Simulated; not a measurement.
# AlGaHF (quintet): correlated methods under varied settings

Aim: run AlGaHF (quintet) at one geometry under a spread of methods and options, and see what each costs and gives.

The runs use an electronic-structure code, Gaussian basis; the settings change from run to run.

27 further runs of the same task are left out: 17 that didn't finish, 10 set aside as unsound or not needed.

### 1 What is computed

The geometry is a PBE0/def2-TZVP stationary point (not a proven minimum) of the parent state, kept for this charge and spin. No spin-orbit coupling is included. The filled d shell of Ga may be among the frozen orbitals whatever the setting's name suggests; the logs give the count.

4 atoms, charge 0, spin multiplicity 5.

Atoms are counted from 1 here; the program's logs count them from 0.

Bond lengths: Al1–Ga2 2.489 Å, Ga2–F3 1.768 Å, Ga2–H4 1.568 Å. Angles: Al1–Ga2–F3 112.3°, Al1–Ga2–H4 130.1°, F3–Ga2–H4 117.6°.

### 2 BCCD(T)/6-31G

Contents of in.yaml:

```yaml
crystal:
  periodic: [false, false, false]
  atoms:
    - {symbol: Al, position_ang: [0.000000, -0.281835, 2.028359]}
    - {symbol: Ga, position_ang: [0.000000, 0.366101, -0.374949]}
    - {symbol: F, position_ang: [0.000000, -1.038096, -1.449566]}
    - {symbol: H, position_ang: [0.000000, 1.786664, -1.038005]}
basis:
  gaussian: {orbitals: 6-31G}
magnetization: {spin_polarized: true, initial_magnetization: 4}
hamiltonian: {xc: {name: PBE0}, pseudopotentials: {relativity: scalar}}
correlation: {method: bccd_t, electrons: outside_noble_gas}
output: {forces: true}
```

Command:

```sh
> dft run in.yaml --threads 1 --pin off --events-out ev --progress --plain --max-ram 2393MiB
```

The log of the run:

```text
Functional definition: PBE0
  name "PBE0"
  cite "Adamo & Barone, J. Chem. Phys. 110, 6158 (1999) doi:10.1063/1.478522"
  cite "Perdew, Burke & Ernzerhof, Phys. Rev. Lett. 77, 3865 (1996) doi:10.1103/PhysRevLett.77.3865"
  parent pbe
  parameter a = 0.25
  parameter kappa = 0.804
  parameter beta = 0.06672455060314922
  exchange = (1 - a)*pbe_x(kappa = kappa, mu = beta*pi^2/3) + a*exact_x
  correlation = pbe_c(beta = beta)
505 factors; integrals over basis functions are off by at most 5.9e-4 eV
mean field evaluation 1: about -62105.3607 eV, gradient 2.2e1 eV
mean field evaluation 2: about -62105.4002 eV, gradient 2.2e1 eV
mean field evaluation 4: about -62107.2542 eV, gradient 6.6e0 eV
mean field evaluation 8: about -62107.5043 eV, gradient 5.1e-1 eV
mean field evaluation 16: about -62107.5138 eV, gradient 2.5e-3 eV
mean field evaluation 32: about -62102.4616 eV, gradient 9.3e0 eV
mean field -62107.51378778 eV, -2282.4090337162 hartree, gradient 2.8e-6 eV, S^2 6.004729; 1 other end points of the search recorded, 0 dependent functions left out
20 core orbitals not correlated, not the lowest: weight in the atoms' cores, before any rotation towards them, 0.972 or more for the frozen orbitals, at most 0.023 for the correlated occupied ones
reference -62051.91768057 eV, -2280.3659144605 hartree; 9, 5 occupied and 24, 28 virtual orbitals, 505 factors
second order -5.27793338 eV of doubles, -0.50125413 eV of singles
cycle   1  -5.08886161 eV  change    6.6e-1 eV  update   1.5e-1
cycle   2  -5.46764946 eV  change   -3.8e-1 eV  update   9.5e-2
cycle   3  -5.55824976 eV  change   -9.1e-2 eV  update   1.9e-2
cycle   4  -5.56730522 eV  change   -9.1e-3 eV  update   1.0e-2
cycle   5  -5.56817452 eV  change   -8.7e-4 eV  update   6.4e-3
cycle   6  -5.56733603 eV  change    8.4e-4 eV  update   3.7e-3
cycle   7  -5.56564438 eV  change    1.7e-3 eV  update   1.6e-3
cycle   8  -5.56593128 eV  change   -2.9e-4 eV  update   8.3e-4
cycle   9  -5.56619633 eV  change   -2.7e-4 eV  update   3.2e-4
cycle  10  -5.56610149 eV  change    9.5e-5 eV  update   1.8e-4
cycle  11  -5.56604021 eV  change    6.1e-5 eV  update   1.0e-4
cycle  12  -5.56604537 eV  change   -5.2e-6 eV  update   6.1e-5
cycle  13  -5.56601513 eV  change    3.0e-5 eV  update   3.0e-5
cycle  14  -5.56602877 eV  change   -1.4e-5 eV  update   1.3e-5
cycle  15  -5.56603051 eV  change   -1.7e-6 eV  update   5.1e-6
cycle  16  -5.56603117 eV  change   -6.6e-7 eV  update   2.7e-6
cycle  17  -5.56603119 eV  change   -1.9e-8 eV  update   1.3e-6
cycle  18  -5.56603062 eV  change    5.7e-7 eV  update   6.4e-7
perturbative correction -0.14656748 eV, -0.0053862556 hartree
the calculation of the forces begins
Total energy: -62057.63027867 eV, -2280.5758485686 hartree
Relativity: scalar
Atom 0 at     0.000000    -0.281835     2.028359 Å, force     0.000000    -0.122757     1.178155 eV/Å
Atom 1 at     0.000000     0.366101    -0.374949 Å, force    -0.000000    -0.250429    -0.712415 eV/Å
Atom 2 at     0.000000    -1.038096    -1.449566 Å, force     0.000000    -0.270334    -0.351809 eV/Å
Atom 3 at     0.000000     1.786664    -1.038005 Å, force     0.000000     0.643520    -0.113932 eV/Å
Dipole moment:     0.000000     0.528755    -0.028767 e Å
```

It took 24 s on 1 thread of Intel Xeon at 2.50GHz, shared host.

From the report: ⟨S²⟩ of the determinant 6.005 (pure quintet: 6.00); correlation -5.7126 eV; largest double amplitude 0.05.

### 3 MP2 on ROHF/cc-pVDZ

Contents of in.yaml:

```yaml
crystal:
  periodic: [false, false, false]
  atoms:
    - {symbol: Al, position_ang: [0.000000, -0.281835, 2.028359]}
    - {symbol: Ga, position_ang: [0.000000, 0.366101, -0.374949]}
    - {symbol: F, position_ang: [0.000000, -1.038096, -1.449566]}
    - {symbol: H, position_ang: [0.000000, 1.786664, -1.038005]}
basis:
  gaussian: {orbitals: cc-pVDZ, fitting: {mean_field: def2-universal-jkfit}, point_charges: [{charge: -1.00, position_ang: [4.118, 0.080, -0.301]}]}
magnetization: {spin_polarized: false, initial_magnetization: 4}
correlation: {method: mp2, electrons: outside_noble_gas}
scf: {lower_state_search: off}
output: {forces: true}
```

Same command.

The log of the run:

```text
Functional definition: HF
  name "HF"
  cite "Fock, Z. Phys. 61, 126 (1930) doi:10.1007/BF01340294"
  parent pbe
  exchange = exact_x
  correlation = 0
these checks for a lower state are left out or cut short: starts, cluster_reference, orbital_swaps, neighbouring_geometries, increment
489 factors; integrals over basis functions are off by at most 3.7e-1 eV
mean field evaluation 1: about -61630.9389 eV, gradient 3.0e1 eV
mean field evaluation 2: about -61631.9900 eV, gradient 3.2e1 eV
mean field evaluation 4: about -61635.0301 eV, gradient 2.4e0 eV
mean field evaluation 8: about -61635.2150 eV, gradient 6.3e-4 eV
mean field -61635.21499372 eV, -2265.0523731700 hartree, gradient 1.8e-6 eV, S^2 6.000000; 0 other end points of the search recorded, 0 dependent functions left out
20 core orbitals not correlated, not the lowest: weight in the atoms' cores, before any rotation towards them, 0.952 or more for the frozen orbitals, at most 0.049 for the correlated occupied ones
reference -61635.21499372 eV, -2265.0523731700 hartree; 9, 5 occupied and 35, 39 virtual orbitals, 489 factors
second order -7.04576434 eV of doubles, -0.01606633 eV of singles
the calculation of the forces begins
Total energy: -61642.27682440 eV, -2265.3118906608 hartree
Atom 0 at     0.000000    -0.281835     2.028359 Å, force    -0.139049    -0.138385     1.110197 eV/Å
Atom 1 at     0.000000     0.366101    -0.374949 Å, force     0.789093     0.065645    -1.132063 eV/Å
Atom 2 at     0.000000    -1.038096    -1.449566 Å, force    -0.255272    -0.181321    -0.157774 eV/Å
Atom 3 at     0.000000     1.786664    -1.038005 Å, force    -0.122927     0.168656     0.179264 eV/Å
Dipole moment:     0.299541     0.407250    -0.055168 e Å
Checks for a lower state left out: starts, cluster_reference, orbital_swaps, neighbouring_geometries, increment
```

It took 4.5 s on 1 thread of Intel Xeon at 2.50GHz, shared host.

### 4 HF/cc-pVDZ

Contents of in.yaml:

```yaml
crystal:
  periodic: [false, false, false]
  atoms:
    - {symbol: Al, position_ang: [0.000000, -0.281835, 2.028359]}
    - {symbol: Ga, position_ang: [0.000000, 0.366101, -0.374949]}
    - {symbol: F, position_ang: [0.000000, -1.038096, -1.449566]}
    - {symbol: H, position_ang: [0.000000, 1.786664, -1.038005]}
basis:
  gaussian: {orbitals: cc-pVDZ}
magnetization: {spin_polarized: false, initial_magnetization: 4}
hamiltonian: {xc: hf}
scf: {lower_state_search: off}
output: {orbitals: {seedname: orbitals}}
```

Launched as before.

The log of the run:

```text
Functional definition: HF
  name "HF"
  cite "Fock, Z. Phys. 61, 126 (1930) doi:10.1007/BF01340294"
  parent pbe
  exchange = exact_x
  correlation = 0
these checks for a lower state are left out or cut short: stability, starts, cluster_reference, orbital_swaps, neighbouring_geometries, increment
681 factors; integrals over basis functions are off by at most 7.3e-4 eV
mean field evaluation 1: about -61630.5774 eV, gradient 3.0e1 eV
mean field evaluation 2: about -61630.6044 eV, gradient 3.0e1 eV
mean field evaluation 4: about -61634.1623 eV, gradient 5.5e0 eV
mean field evaluation 8: about -61634.8123 eV, gradient 1.4e0 eV
mean field evaluation 16: about -61634.8591 eV, gradient 9.2e-6 eV
mean field -61634.85910641 eV, -2265.0392945525 hartree, gradient 9.2e-6 eV, S^2 6.000000; 0 other end points of the search recorded, 0 dependent functions left out
reference -61634.85910641 eV, -2265.0392945525 hartree; 29, 25 occupied and 35, 39 virtual orbitals, 681 factors
Total energy: -61634.85910641 eV, -2265.0392945525 hartree
Checks for a lower state left out: stability, starts, cluster_reference, orbital_swaps, neighbouring_geometries, increment
```

Wall time 2.9 s (1 thread of Intel Xeon at 2.50GHz, shared host).

### 5 BCCD(T) on ROHF/cc-pVDZ

in.yaml, as its differences from that of step 4:

```diff
@@ -10,4 +10,2 @@
 magnetization: {spin_polarized: false, initial_magnetization: 4}
-hamiltonian: {xc: hf}
-scf: {lower_state_search: off}
-output: {orbitals: {seedname: orbitals}}
+correlation: {method: bccd_t, electrons: outside_noble_gas, diis_vectors: 1}
```

The command is unchanged.

The log of the run:

```text
Functional definition: HF
  name "HF"
  cite "Fock, Z. Phys. 61, 126 (1930) doi:10.1007/BF01340294"
  parent pbe
  exchange = exact_x
  correlation = 0
681 factors; integrals over basis functions are off by at most 7.3e-4 eV
mean field evaluation 1: about -61630.5774 eV, gradient 3.0e1 eV
mean field evaluation 2: about -61630.6044 eV, gradient 3.0e1 eV
mean field evaluation 4: about -61634.1623 eV, gradient 5.5e0 eV
mean field evaluation 8: about -61634.8123 eV, gradient 1.4e0 eV
mean field evaluation 16: about -61634.8591 eV, gradient 9.2e-6 eV
mean field evaluation 32: about -61630.5300 eV, gradient 1.9e-3 eV
mean field evaluation 64: about -61629.7058 eV, gradient 1.7e1 eV
mean field evaluation 96: about -61630.4551 eV, gradient 1.9e0 eV
mean field evaluation 128: about -61629.3263 eV, gradient 2.1e1 eV
mean field evaluation 160: about -61631.0205 eV, gradient 2.6e0 eV
mean field evaluation 192: about -61631.3357 eV, gradient 2.0e-1 eV
mean field evaluation 224: about -61631.6564 eV, gradient 3.5e-1 eV
mean field evaluation 256: about -61631.0840 eV, gradient 4.8e0 eV
mean field evaluation 288: about -61630.4026 eV, gradient 1.6e0 eV
mean field evaluation 320: about -61631.3356 eV, gradient 1.6e-1 eV
mean field evaluation 352: about -61630.9105 eV, gradient 4.7e-3 eV
mean field evaluation 384: about -61629.1891 eV, gradient 7.6e-3 eV
mean field evaluation 416: about -61630.5460 eV, gradient 1.8e-1 eV
mean field evaluation 448: about -61629.0106 eV, gradient 1.1e-3 eV
mean field evaluation 480: about -61629.0809 eV, gradient 1.1e-2 eV
mean field evaluation 512: about -61634.8591 eV, gradient 1.1e-2 eV
mean field evaluation 544: about -61630.5295 eV, gradient 1.5e-1 eV
mean field evaluation 576: about -61629.0809 eV, gradient 3.4e-3 eV
mean field evaluation 608: about -61632.3441 eV, gradient 6.8e-4 eV
mean field -61634.85910641 eV, -2265.0392945525 hartree, gradient 9.2e-6 eV, S^2 6.000000; 7 other end points of the search recorded, 0 dependent functions left out
mean field evaluation 640: about -61630.9167 eV, gradient 6.5e-1 eV
determinant -61634.85910641 eV, -2265.0392945525 hartree, with singles and doubles -61642.45191787 eV, -2265.3183252271 hartree
determinant -61632.34413497 eV, -2264.9468710569 hartree, with singles and doubles -61639.98974828 eV, -2265.2278421635 hartree
determinant -61631.66776113 eV, -2264.9220147765 hartree, with singles and doubles -61639.00011938 eV, -2265.1914739722 hartree
determinant -61630.53004446 eV, -2264.8802044603 hartree, with singles and doubles -61637.71759109 eV, -2265.1443419269 hartree
20 core orbitals not correlated, not the lowest: weight in the atoms' cores, before any rotation towards them, 0.952 or more for the frozen orbitals, at most 0.049 for the correlated occupied ones
reference -61634.85910641 eV, -2265.0392945525 hartree; 9, 5 occupied and 35, 39 virtual orbitals, 681 factors
second order -7.07591169 eV of doubles, -0.01657519 eV of singles
cycle   1  -7.56697280 eV  change    2.6e-2 eV  update   1.7e-2
cycle   2  -7.56931620 eV  change   -2.3e-3 eV  update   6.3e-3
cycle   3  -7.57017624 eV  change   -8.6e-4 eV  update   4.0e-3
cycle   4  -7.56812294 eV  change    2.1e-3 eV  update   3.0e-3
cycle   5  -7.57043179 eV  change   -2.3e-3 eV  update   2.2e-3
cycle   6  -7.56854910 eV  change    1.9e-3 eV  update   1.5e-3
cycle   7  -7.56940263 eV  change   -8.5e-4 eV  update   1.1e-3
cycle   8  -7.56903841 eV  change    3.6e-4 eV  update   9.3e-4
cycle   9  -7.56979232 eV  change   -7.5e-4 eV  update   7.1e-4
cycle  10  -7.56911852 eV  change    6.7e-4 eV  update   5.2e-4
cycle  11  -7.56946247 eV  change   -3.4e-4 eV  update   3.9e-4
cycle  12  -7.56933596 eV  change    1.3e-4 eV  update   3.2e-4
cycle  13  -7.56953418 eV  change   -2.0e-4 eV  update   2.5e-4
cycle  14  -7.56930598 eV  change    2.3e-4 eV  update   1.9e-4
cycle  15  -7.56945014 eV  change   -1.4e-4 eV  update   1.4e-4
cycle  16  -7.56940300 eV  change    4.7e-5 eV  update   1.1e-4
cycle  17  -7.56945637 eV  change   -5.3e-5 eV  update   9.0e-5
cycle  18  -7.56937990 eV  change    7.6e-5 eV  update   6.8e-5
cycle  19  -7.56943774 eV  change   -5.8e-5 eV  update   4.8e-5
cycle  20  -7.56941909 eV  change    1.9e-5 eV  update   3.9e-5
cycle  21  -7.56943301 eV  change   -1.4e-5 eV  update   3.1e-5
cycle  22  -7.56940896 eV  change    2.4e-5 eV  update   2.4e-5
cycle  23  -7.56943022 eV  change   -2.1e-5 eV  update   1.6e-5
cycle  24  -7.56942311 eV  change    7.1e-6 eV  update   1.3e-5
cycle  25  -7.56942651 eV  change   -3.4e-6 eV  update   9.6e-6
perturbative correction -0.20101523 eV, -0.0073871735 hartree
Total energy: -61642.62954815 eV, -2265.3248530195 hartree
```

Run time: 52 s. Hardware: 1 thread of Intel Xeon at 2.50GHz, shared host.

From the report: correlation -7.7704 eV; largest double amplitude 0.05.

### 6 HF/cc-pVDZ

in.yaml, as its differences from that of step 5:

```diff
@@ -9,3 +9,5 @@
   gaussian: {orbitals: cc-pVDZ}
-magnetization: {spin_polarized: false, initial_magnetization: 4}
-correlation: {method: bccd_t, electrons: outside_noble_gas, diis_vectors: 1}
+magnetization: {spin_polarized: true, initial_magnetization: 4}
+hamiltonian: {xc: hf}
+accuracy: high
+output: {orbitals: {seedname: orbitals}}
```

The command is unchanged.

The log of the run:

```text
Functional definition: HF
  name "HF"
  cite "Fock, Z. Phys. 61, 126 (1930) doi:10.1007/BF01340294"
  parent pbe
  exchange = exact_x
  correlation = 0
1338 factors; integrals over basis functions are off by at most 4.5e-9 eV
mean field evaluation 1: about -61630.8993 eV, gradient 1.6e1 eV
mean field evaluation 2: about -61630.9575 eV, gradient 1.6e1 eV
mean field evaluation 4: about -61633.7395 eV, gradient 4.9e0 eV
mean field evaluation 8: about -61634.8537 eV, gradient 7.5e-1 eV
mean field evaluation 16: about -61634.9072 eV, gradient 3.2e-5 eV
mean field evaluation 32: about -61630.5060 eV, gradient 6.8e0 eV
mean field -61634.90715269 eV, -2265.0410602206 hartree, gradient 3.4e-8 eV, S^2 6.009547; 0 other end points of the search recorded, 0 dependent functions left out
reference -61634.90715269 eV, -2265.0410602206 hartree; 29, 25 occupied and 35, 39 virtual orbitals, 1338 factors
Total energy: -61634.90715269 eV, -2265.0410602206 hartree
```

Wall time 9.5 s (1 thread of Intel Xeon at 2.50GHz, shared host).

From the report: ⟨S²⟩ of the determinant 6.010 (pure quintet: 6.00).

### 7 BCCD/cc-pVDZ

in.yaml, as its differences from that of step 6:

```diff
@@ -9,5 +9,5 @@
   gaussian: {orbitals: cc-pVDZ}
-magnetization: {spin_polarized: true, initial_magnetization: 4}
-hamiltonian: {xc: hf}
-accuracy: high
-output: {orbitals: {seedname: orbitals}}
+magnetization: {spin_polarized: false, initial_magnetization: 4}
+hamiltonian: {xc: {name: B3LYP}, pseudopotentials: {relativity: scalar}}
+correlation: {method: bccd, electrons: outside_noble_gas, diis_vectors: 1}
+output: {forces: true}
```

Same command.

The log of the run:

```text
Functional definition: B3LYP
  name "B3LYP"
  cite "Stephens, Devlin, Chabalowski & Frisch, J. Phys. Chem. 98, 11623 (1994) doi:10.1021/j100096a001"
  cite "Becke, Phys. Rev. A 38, 3098 (1988) doi:10.1103/PhysRevA.38.3098"
  cite "Lee, Yang & Parr, Phys. Rev. B 37, 785 (1988) doi:10.1103/PhysRevB.37.785"
  cite "Vosko, Wilk & Nusair, Can. J. Phys. 58, 1200 (1980) doi:10.1139/p80-159"
  parameter a0 = 0.2
  parameter ax = 0.72
  parameter ac = 0.81
  exchange = (1 - a0 - ax)*slater_x + ax*b88_x + a0*exact_x
  correlation = (1 - ac)*vwn_rpa_c + ac*lyp_c
680 factors; integrals over basis functions are off by at most 7.3e-4 eV
mean field evaluation 1: about -62123.3616 eV, gradient 3.6e1 eV
mean field evaluation 2: about -62123.3821 eV, gradient 3.6e1 eV
mean field evaluation 4: about -62124.8031 eV, gradient 2.0e1 eV
mean field evaluation 8: about -62126.1222 eV, gradient 6.9e-1 eV
mean field evaluation 16: about -62126.1311 eV, gradient 1.7e-3 eV
mean field evaluation 32: about -62099.9921 eV, gradient 5.0e1 eV
mean field -62126.13107809 eV, -2283.0932065157 hartree, gradient 6.7e-6 eV, S^2 6.000000; 0 other end points of the search recorded, 0 dependent functions left out
mean field evaluation 64: about -62056.9531 eV, gradient 2.1e-4 eV
20 core orbitals not correlated, not the lowest: weight in the atoms' cores, before any rotation towards them, 0.964 or more for the frozen orbitals, at most 0.039 for the correlated occupied ones
reference -62055.67434434 eV, -2280.5039693078 hartree; 9, 5 occupied and 35, 39 virtual orbitals, 680 factors
second order -7.95560372 eV of doubles, -0.62608049 eV of singles
cycle   1  -8.01674000 eV  change    5.5e-1 eV  update   1.5e-1
cycle   2  -8.42284578 eV  change   -4.1e-1 eV  update   1.0e-1
cycle   3  -8.50266974 eV  change   -8.0e-2 eV  update   2.0e-2
cycle   4  -8.53250811 eV  change   -3.0e-2 eV  update   1.4e-2
cycle   5  -8.53555637 eV  change   -3.0e-3 eV  update   8.8e-3
cycle   6  -8.54098683 eV  change   -5.4e-3 eV  update   7.9e-3
cycle   7  -8.53789757 eV  change    3.1e-3 eV  update   5.3e-3
cycle   8  -8.54153933 eV  change   -3.6e-3 eV  update   4.9e-3
cycle   9  -8.53853543 eV  change    3.0e-3 eV  update   3.5e-3
cycle  10  -8.54154158 eV  change   -3.0e-3 eV  update   3.2e-3
cycle  11  -8.53951794 eV  change    2.0e-3 eV  update   2.2e-3
cycle  12  -8.54087518 eV  change   -1.4e-3 eV  update   2.1e-3
cycle  13  -8.53961328 eV  change    1.3e-3 eV  update   1.5e-3
cycle  14  -8.54091129 eV  change   -1.3e-3 eV  update   1.4e-3
cycle  15  -8.53981081 eV  change    1.1e-3 eV  update   9.4e-4
cycle  16  -8.54036033 eV  change   -5.5e-4 eV  update   9.0e-4
cycle  17  -8.53988771 eV  change    4.7e-4 eV  update   6.7e-4
cycle  18  -8.54047545 eV  change   -5.9e-4 eV  update   6.0e-4
cycle  19  -8.53989920 eV  change    5.8e-4 eV  update   3.8e-4
cycle  20  -8.54010906 eV  change   -2.1e-4 eV  update   3.7e-4
cycle  21  -8.53995488 eV  change    1.5e-4 eV  update   2.8e-4
cycle  22  -8.54020993 eV  change   -2.6e-4 eV  update   2.4e-4
cycle  23  -8.53993943 eV  change    2.7e-4 eV  update   1.4e-4
cycle  24  -8.54000579 eV  change   -6.6e-5 eV  update   1.3e-4
cycle  25  -8.53996801 eV  change    3.8e-5 eV  update   9.1e-5
cycle  26  -8.54004132 eV  change   -7.3e-5 eV  update   6.9e-5
cycle  27  -8.53996694 eV  change    7.4e-5 eV  update   3.6e-5
cycle  28  -8.53997981 eV  change   -1.3e-5 eV  update   2.5e-5
cycle  29  -8.53997632 eV  change    3.5e-6 eV  update   1.4e-5
cycle  30  -8.53998199 eV  change   -5.7e-6 eV  update   7.7e-6
cycle  31  -8.53997766 eV  change    4.3e-6 eV  update   3.2e-6
cycle  32  -8.53997845 eV  change   -7.9e-7 eV  update   1.4e-6
cycle  33  -8.53997795 eV  change    5.0e-7 eV  update   8.5e-7
the calculation of the forces begins
Total energy: -62064.21432229 eV, -2280.8178077088 hartree
Relativity: scalar
Atom 0 at     0.000000    -0.281835     2.028359 Å, force     0.000000    -0.072384     0.898055 eV/Å
Atom 1 at     0.000000     0.366101    -0.374949 Å, force     0.000000    -0.221817    -0.864888 eV/Å
Atom 2 at     0.000000    -1.038096    -1.449566 Å, force    -0.000000    -0.013084    -0.093936 eV/Å
Atom 3 at     0.000000     1.786664    -1.038005 Å, force     0.000000     0.307285     0.060770 eV/Å
Dipole moment:     0.000000     0.412230     0.131146 e Å
```

It took 47 s on 1 thread of Intel Xeon at 2.50GHz, shared host; peak memory 0.28 GiB.

From the report: correlation -8.5400 eV; largest double amplitude 0.05.

(Part 1 of 2 ends here.)
